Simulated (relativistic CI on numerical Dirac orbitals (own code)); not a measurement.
# Th V (Th⁴⁺): levels and lines, part 2 of 2

The task is the spectrum of Th⁴⁺: levels, purity of their labels, lifetimes and lines; runs with one setting changed show what the result hangs on.

Calculated with an in-house relativistic CI code, version 4; Dirac-Coulomb-Breit CI, KLI orbitals optimised for each configuration. Earlier steps stand in the parts before.

## (5) Without configuration mixing

The run's settings:

```ini
atom Th  Z=90  charge=4  electrons=86
nucleus A=232  rms_radius_fm=5.7848
hamiltonian dirac-coulomb  breit=on  qed=on  c_scale=1
orbitals kli  potential=per-configuration
slater_scale 0.85
correlation p86
mixing off
configurations
  [Xe] 4f14 5d10 6s2 6p6
  [Xe] 4f14 5d10 6s2 6p5 6d
  [Xe] 4f14 5d10 5f 6s2 6p5
  [Xe] 4f14 5d10 6s2 6p5 6f
  [Xe] 4f14 5d10 6s2 6p5 7s
  [Xe] 4f14 5d10 6s 6p6 6d
  [Xe] 4f14 5d10 6s2 6p5 7p
  [Xe] 4f14 5d10 6s2 6p5 7d
  [Xe] 4f14 5d10 6s2 6p5 8s
  [Xe] 4f14 5d10 6s 6p6 6f
  [Xe] 4f14 5d10 6s2 6p5 8p
  [Xe] 4f14 5d10 5f 6s 6p6
  [Xe] 4f14 5d10 6s2 6p5 7f
  [Xe] 4f14 5d10 6s2 6p5 8d
  [Xe] 4f14 5d10 6s2 6p5 9s
  [Xe] 4f14 5d10 5g 6s2 6p5
  [Xe] 4f14 5d10 6s2 6p5 9p
  [Xe] 4f14 5d10 6s 6p6 7s
  [Xe] 4f14 5d10 6s 6p6 7p
  [Xe] 4f14 5d10 5f2 6p6
  [Xe] 4f14 5d10 5f2 6p5 6d
  [Xe] 4f14 5d10 5f3 6p5
  [Xe] 4f14 5d10 5f2 6p5 6f
  [Xe] 4f14 5d10 5f2 6p5 7s
  [Xe] 4f14 5d10 5f2 6p5 7p
  [Xe] 4f14 5d10 6p6 6d2
  [Xe] 4f14 5d10 6p5 6d3
  [Xe] 4f14 5d10 5f 6p5 6d2
  [Xe] 4f14 5d10 6p5 6d2 6f
  [Xe] 4f14 5d10 6p5 6d2 7s
  [Xe] 4f14 5d10 6p5 6d2 7p
  [Xe] 4f14 5d10 6p6 6f2
  [Xe] 4f14 5d10 6p5 6d 6f2
  [Xe] 4f14 5d10 5f 6p5 6f2
  [Xe] 4f14 5d10 6p5 6f3
  [Xe] 4f14 5d10 6p5 6f2 7s
  [Xe] 4f14 5d10 6p5 6f2 7p
end
```

From the record:

```text
{
  "status": "converged",
  "levels [i, E_cm, J2, conf, term, w_term, w_jj]": [
    [0, 0, 0, "6s2 6p6", "1S", 1, 1],
    [1, 138675.79, 2, "6s2 6p5 5f", "3D", 1, 1],
    [2, 143458.3, 4, "6s2 6p5 5f", "3D", 0.8259, 0.6873],
    [3, 146171, 8, "6s2 6p5 5f", "3G", 0.605, 0.9943],
    [4, 146988.71, 10, "6s2 6p5 5f", "3G", 1, 1],
    [5, 149877.64, 6, "6s2 6p5 5f", "3F", 0.4773, 0.4933],
    [6, 152507, 6, "6s2 6p5 5f", "1F", 0.5552, 0.4982],
    [7, 157332.89, 8, "6s2 6p5 5f", "3F", 0.6562, 0.9953],
    [8, 161902.9, 4, "6s2 6p5 5f", "1D", 0.5519, 0.6799],
    [9, 162427.59, 0, "6s2 6p5 6d", "3P*", 1, 1],
    [10, 166405.79, 2, "6s2 6p5 6d", "3P*", 0.8428, 0.8321],
    [11, 172698.37, 6, "6s2 6p5 6d", "3F*", 0.6122, 0.9826],
    "... 125 more rows left out ..."
  ],
  "n_levels_all": 6004,
  "total_energy [Ha]": -26455.497337,
  "configurations [conf, odd, states, E_av_cm, breit_Ha, qed_Ha, corr_Ha]": [
    ["6s2 6p6", 0, 1, 0, 34.66, 24.28, -6.214],
    ["6s2 6p5 6d", 1, 60, 201126, 34.66, 24.28, -6.202],
    ["6s2 6p5 5f", 0, 84, 172651, 34.66, 24.28, -6.217],
    ["6s2 6p5 6f", 0, 84, 344376, 34.66, 24.28, -6.181],
    ["6s2 6p5 7s", 1, 12, 226428, 34.66, 24.28, -6.189],
    ["6s 6p6 6d", 0, 20, 411516, 34.66, 24.27, -6.2],
    ["6s2 6p5 7p", 0, 36, 279108, 34.66, 24.28, -6.185],
    ["6s2 6p5 7d", 1, 60, 340975, 34.66, 24.28, -6.183],
    ["6s2 6p5 8s", 1, 12, 344346, 34.66, 24.28, -6.18],
    ["6s 6p6 6f", 1, 28, 558928, 34.66, 24.27, -6.178],
    ["6s2 6p5 8p", 0, 36, 367622, 34.66, 24.28, -6.177],
    ["6s 6p6 5f", 1, 28, 378422, 34.66, 24.27, -6.214],
    ["6s2 6p5 7f", 0, 84, 398731, 34.66, 24.28, -6.176],
    ["6s2 6p5 8d", 1, 60, 397780, 34.66, 24.28, -6.174],
    "... 23 more rows left out ..."
  ]
}
```

It took 9.8 s on 1 thread of AMD EPYC 7R43 (Zen 3), shared host.

How the levels moved (cm⁻¹, from the main run's lowest level): (levels that can't be paired are left out)

```tsv
level	main run	shift
6p5 5f 3D1	138048	+628.3
6p5 5f 3D2	142974	+484.3
6p5 5f [6p3/2^3 5f5/2] J=4	146327	-155.7
6p5 5f 3G5	147141	-152.0
6p5 5f 1F3	152593	-86.4
6p5 5f [6p3/2^3 5f7/2] J=4	157508	-174.6
6p5 5f 1D2	161928	-25.5
6p5 6d 3P°0	162270	+157.2
6p5 6d 3P°1	166152	+254.2
6p5 6d [6p3/2^3 6d3/2] J=3°	172308	+390.3
```

## (6) The first 3 configurations alone

The run's settings:

```ini
atom Th  Z=90  charge=4  electrons=86
nucleus A=232  rms_radius_fm=5.7848
hamiltonian dirac-coulomb  breit=on  qed=on  c_scale=1
orbitals kli  potential=per-configuration
slater_scale 0.85
correlation p86
mixing on
configurations
  [Xe] 4f14 5d10 6s2 6p6
  [Xe] 4f14 5d10 6s2 6p5 6d
  [Xe] 4f14 5d10 5f 6s2 6p5
end
```

From the record:

```text
{
  "status": "converged",
  "levels [i, E_cm, J2, conf, term, w_term, w_jj]": [
    [0, 0, 0, "6p6", "1S", 1, 1],
    [1, 138675.79, 2, "6p5 5f", "3D", 1, 1],
    [2, 143458.3, 4, "6p5 5f", "3D", 0.8259, 0.6873],
    [3, 146171, 8, "6p5 5f", "3G", 0.605, 0.9943],
    [4, 146988.71, 10, "6p5 5f", "3G", 1, 1],
    [5, 149877.64, 6, "6p5 5f", "3F", 0.4773, 0.4933],
    [6, 152507, 6, "6p5 5f", "1F", 0.5552, 0.4982],
    [7, 157332.89, 8, "6p5 5f", "3F", 0.6562, 0.9953],
    [8, 161902.9, 4, "6p5 5f", "1D", 0.5519, 0.6799],
    [9, 162427.59, 0, "6p5 6d", "3P*", 1, 1],
    [10, 166405.79, 2, "6p5 6d", "3P*", 0.8428, 0.8321],
    [11, 172698.37, 6, "6p5 6d", "3F*", 0.6122, 0.9826],
    [12, 173242.41, 4, "6p5 6d", "3D*", 0.4827, 0.6472],
    [13, 173893.77, 8, "6p5 6d", "3F*", 1, 1],
    [14, 177910.73, 4, "6p5 6d", "1D*", 0.5888, 0.6456],
    [15, 183791.34, 6, "6p5 6d", "3D*", 0.6458, 0.9862],
    "... 9 more rows left out ..."
  ],
  "n_levels_all": 25,
  "total_energy [Ha]": -26455.497337,
  "configurations [conf, odd, states, E_av_cm, breit_Ha, qed_Ha, corr_Ha]": [
    ["6p6", 0, 1, 0, 34.66, 24.28, -6.214],
    ["6p5 6d", 1, 60, 201126, 34.66, 24.28, -6.202],
    ["6p5 5f", 0, 84, 172651, 34.66, 24.28, -6.217]
  ]
}
```

Wall time 0.46 s (1 thread of AMD EPYC 7R43 (Zen 3), shared host).

How the levels moved (cm⁻¹, from the main run's lowest level): (levels that can't be paired are left out)

```tsv
level	main run	shift
6p5 5f 3D1	138048	+628.3
6p5 5f 3D2	142974	+484.3
6p5 5f [6p3/2^3 5f5/2] J=4	146327	-155.7
6p5 5f 3G5	147141	-152.0
6p5 5f 1F3	152593	-86.4
6p5 5f [6p3/2^3 5f7/2] J=4	157508	-174.6
6p5 5f 1D2	161928	-25.5
6p5 6d 3P°0	162270	+157.2
6p5 6d 3P°1	166152	+254.2
6p5 6d [6p3/2^3 6d3/2] J=3°	172308	+390.3
```

## (7) The runs side by side

What follows sums up all 2 parts.

| run | time | mean size of shift, levels followed (cm⁻¹) | lowest level | ionisation energy (eV) |
| --- | --- | --- | --- | --- |
| main run | 10 s | 0 | 6p6 1S0 | 58.997 |
| correlation estimate lda-sx | 10 s | 295 | 6p6 1S0 | 59.192 |
| no correlation estimate | 10 s | 1330 | 6p6 1S0 | 57.618 |
| without configuration mixing | 9.8 s | 251 | 6p6 1S0 | - |
| the first 3 configurations alone | 0.46 s | 251 | 6p6 1S0 | - |

The tabulated theoretical ionisation energy (NIST) is 58 eV.

## (8) Outcome

| quantity | value |
| --- | --- |
| lowest level | 6p6 1S0 |
| first excitation | 6p5 5f 3D1, 138048 cm⁻¹ |
| lowest level of the other parity | 6p5 6d 3P°0, 162270 cm⁻¹ |
| levels in the model | 6004 |
| fastest E1 line (by rate) to the lowest level among the lowest 137 of 6004 levels | 38.35 nm, from 6p5 6d [6p1/2 6p3/2^4 6d3/2] J=1° |
| ionisation energy | 58.997 eV |
| ionisation energy, tabulated theoretical (NIST) | 58 eV |

In words: 6p6 1S0 comes out lowest; its LS label holds 100 % and its jj label 100 %; over the low levels the means are 74 and 83 %, so jj coupling describes them better. The ionisation energy agrees with the tabulated theoretical value within its uncertainty of 1.9 eV. The largest mover is «no correlation estimate» (1330 cm⁻¹ on average). Low levels that differ in the count of f electrons can be misplaced by several ten thousand cm⁻¹. Lifetimes count radiative decay inside the model alone.
